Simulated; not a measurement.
# TiN (quartet): wave-function methods side by side, def2-TZVPP

How much of the correlation energy of TiN (quartet) does each wave-function method recover here?

Program: an electronic-structure code, Gaussian basis. Level of theory: def2-TZVPP, core rule «outside noble gas», up to 10 orbitals frozen. These are calculated values, not measurements.

Plan: UHF; ROHF; CCSD(T) on UHF.

## (1) The system

The geometry is a PBE0/def2-TZVP stationary point (not a proven minimum) of the parent state, kept for this charge and spin.

2 atoms, charge 0, spin multiplicity 4.

Atoms are counted from 1 here; the program's logs count them from 0.

Bond lengths: Ti1–N2 2.040 Å.

Geometry (Å):

```xyz
2
charge 0, multiplicity 4
Ti    0.0000    0.0000    0.0000
N     0.0000    0.0000    2.0396
```

In the tables R marks a restricted open-shell determinant and U an unrestricted one; energies count from the table's Hartree-Fock row.

## (2) UHF

in.yaml

```yaml
crystal:
  periodic: [false, false, false]
  atoms:
    - {symbol: Ti, position_ang: [0.000000, 0.000000, 0.000000]}
    - {symbol: N, position_ang: [0.000000, 0.000000, 2.039600]}
basis:
  gaussian: {orbitals: def2-TZVPP}
magnetization: {spin_polarized: true, initial_magnetization: 3}
hamiltonian: {xc: hf}
output: {orbitals: {seedname: orbitals}}
```

Started as:

```sh
$ dft run in.yaml --threads 1 --pin off --events-out ev --progress --plain --max-ram 2816MiB --backend cpu
```

Standard output:

```text
Functional definition: HF
  name "HF"
  cite "Fock, Z. Phys. 61, 126 (1930) doi:10.1007/BF01340294"
  parent pbe
  exchange = exact_x
  correlation = 0
789 factors; their error is unknown
mean field evaluation 1: about -24556.7109 eV, gradient 3.3e1 eV
mean field evaluation 2: about -24533.3282 eV, gradient 8.4e1 eV
mean field evaluation 4: about -24563.6296 eV, gradient 2.7e0 eV
mean field evaluation 8: about -24563.7791 eV, gradient 1.1e0 eV
mean field evaluation 16: about -24565.5412 eV, gradient 2.4e-1 eV
mean field evaluation 32: about -24550.6345 eV, gradient 6.7e1 eV
mean field evaluation 64: about -24563.6479 eV, gradient 2.2e0 eV
mean field evaluation 96: about -24566.0731 eV, gradient 1.3e0 eV
mean field evaluation 128: about -24565.9972 eV, gradient 6.7e-1 eV
mean field evaluation 160: about -24563.0883 eV, gradient 7.9e-1 eV
mean field evaluation 192: about -24565.6807 eV, gradient 7.5e-1 eV
mean field evaluation 224: about -24563.6446 eV, gradient 4.2e-2 eV
mean field evaluation 256: about -24565.8890 eV, gradient 8.3e-1 eV
mean field evaluation 288: about -24565.8708 eV, gradient 1.1e-6 eV
mean field evaluation 320: about -24566.0500 eV, gradient 2.3e-1 eV
mean field evaluation 352: about -24565.9981 eV, gradient 4.8e-1 eV
mean field evaluation 384: about -24566.1999 eV, gradient 1.3e-1 eV
mean field evaluation 416: about -24565.9817 eV, gradient 5.8e-1 eV
mean field evaluation 448: about -24565.9174 eV, gradient 1.3e0 eV
mean field evaluation 480: about -24565.5251 eV, gradient 5.6e0 eV
mean field evaluation 512: about -24563.7283 eV, gradient 2.7e0 eV
mean field evaluation 544: about -24563.3876 eV, gradient 1.1e0 eV
mean field evaluation 576: about -24566.1998 eV, gradient 2.5e-1 eV
mean field evaluation 608: about -24565.0856 eV, gradient 1.2e0 eV
mean field evaluation 640: about -24564.9312 eV, gradient 7.2e0 eV
mean field evaluation 672: about -24565.1558 eV, gradient 8.7e-2 eV
mean field evaluation 704: about -24565.6668 eV, gradient 2.2e-1 eV
mean field evaluation 736: about -24565.7782 eV, gradient 1.3e-6 eV
mean field evaluation 768: about -24566.2893 eV, gradient 2.9e-1 eV
mean field evaluation 800: about -24566.2281 eV, gradient 2.2e-1 eV
mean field evaluation 832: about -24538.1122 eV, gradient 7.8e1 eV
mean field evaluation 864: about -24555.8316 eV, gradient 2.0e1 eV
mean field evaluation 896: about -24562.2506 eV, gradient 1.9e1 eV
mean field evaluation 928: about -24566.1736 eV, gradient 2.6e-3 eV
mean field evaluation 960: about -24565.8789 eV, gradient 2.3e-1 eV
mean field evaluation 992: about -24565.9763 eV, gradient 2.3e0 eV
mean field evaluation 1024: about -24566.0004 eV, gradient 8.3e0 eV
mean field evaluation 1056: about -24565.5496 eV, gradient 2.5e0 eV
mean field evaluation 1088: about -24566.1876 eV, gradient 6.2e-1 eV
mean field evaluation 1120: about -24552.0024 eV, gradient 1.9e1 eV
mean field evaluation 1152: about -24563.3447 eV, gradient 4.5e0 eV
mean field -24566.29431658 eV, -902.7946645021 hartree, gradient 4.8e-7 eV, S^2 4.686553; 37 other end points of the search recorded, 0 dependent functions left out
reference -24566.29431658 eV, -902.7946645021 hartree; 16, 13 occupied and 79, 82 virtual orbitals, 789 factors
Total energy: -24566.29431658 eV, -902.7946645021 hartree
```

Run time: 43 s. Hardware: 1 thread of AMD EPYC 7R13, shared host; peak memory 0.26 GiB.

From the report: ⟨S²⟩ of the determinant 4.687 (pure quartet: 3.75). The determinant is far from a pure spin state, so its energy mixes those of several spin states (harmless only where they are near-degenerate, as at dissociation).

## (3) ROHF

in.yaml: that of step 2 with these lines changed.

```diff
@@ -7,3 +7,3 @@
   gaussian: {orbitals: def2-TZVPP}
-magnetization: {spin_polarized: true, initial_magnetization: 3}
+magnetization: {spin_polarized: false, initial_magnetization: 3}
 hamiltonian: {xc: hf}
```

Launched as before.

Standard output:

```text
Functional definition: HF
  name "HF"
  cite "Fock, Z. Phys. 61, 126 (1930) doi:10.1007/BF01340294"
  parent pbe
  exchange = exact_x
  correlation = 0
789 factors; their error is unknown
mean field evaluation 1: about -24555.9605 eV, gradient 4.3e1 eV
mean field evaluation 2: about -24469.1190 eV, gradient 1.5e2 eV
mean field evaluation 4: about -24563.3138 eV, gradient 7.3e0 eV
mean field evaluation 8: about -24563.5735 eV, gradient 3.5e-1 eV
mean field evaluation 16: about -24555.9605 eV, gradient 4.3e1 eV
mean field evaluation 32: about -24564.1568 eV, gradient 4.0e-2 eV
mean field evaluation 64: about -24563.3284 eV, gradient 3.2e0 eV
mean field evaluation 96: about -24564.0411 eV, gradient 1.0e0 eV
mean field evaluation 128: about -24564.0241 eV, gradient 1.1e0 eV
mean field evaluation 160: about -24564.3176 eV, gradient 1.2e0 eV
mean field evaluation 192: about -24556.1847 eV, gradient 1.0e1 eV
mean field evaluation 224: about -24565.0174 eV, gradient 5.9e-3 eV
mean field evaluation 256: about -24564.1628 eV, gradient 1.7e0 eV
mean field evaluation 288: about -24562.6446 eV, gradient 1.2e1 eV
mean field evaluation 320: about -24563.9916 eV, gradient 1.3e-1 eV
mean field evaluation 352: about -24564.9286 eV, gradient 7.4e-1 eV
mean field evaluation 384: about -24563.2003 eV, gradient 1.6e1 eV
mean field evaluation 416: about -24564.6806 eV, gradient 6.5e-1 eV
mean field evaluation 448: about -24564.2131 eV, gradient 1.2e0 eV
mean field evaluation 480: about -24563.0690 eV, gradient 2.1e-1 eV
mean field evaluation 512: about -24563.3455 eV, gradient 4.2e-1 eV
mean field evaluation 544: about -24564.3018 eV, gradient 9.1e-1 eV
mean field evaluation 576: about -24561.8363 eV, gradient 1.2e1 eV
mean field evaluation 608: about -24563.5409 eV, gradient 3.5e0 eV
mean field -24565.01674199 eV, -902.7477145017 hartree, gradient 3.1e-6 eV, S^2 3.750000; 16 other end points of the search recorded, 0 dependent functions left out
reference -24565.01674199 eV, -902.7477145017 hartree; 16, 13 occupied and 79, 82 virtual orbitals, 789 factors
Total energy: -24565.01674199 eV, -902.7477145017 hartree
```

It took 20 s on 1 thread of AMD EPYC 7R13, shared host; peak memory 0.26 GiB.

(Part 1 of 2 ends here.)
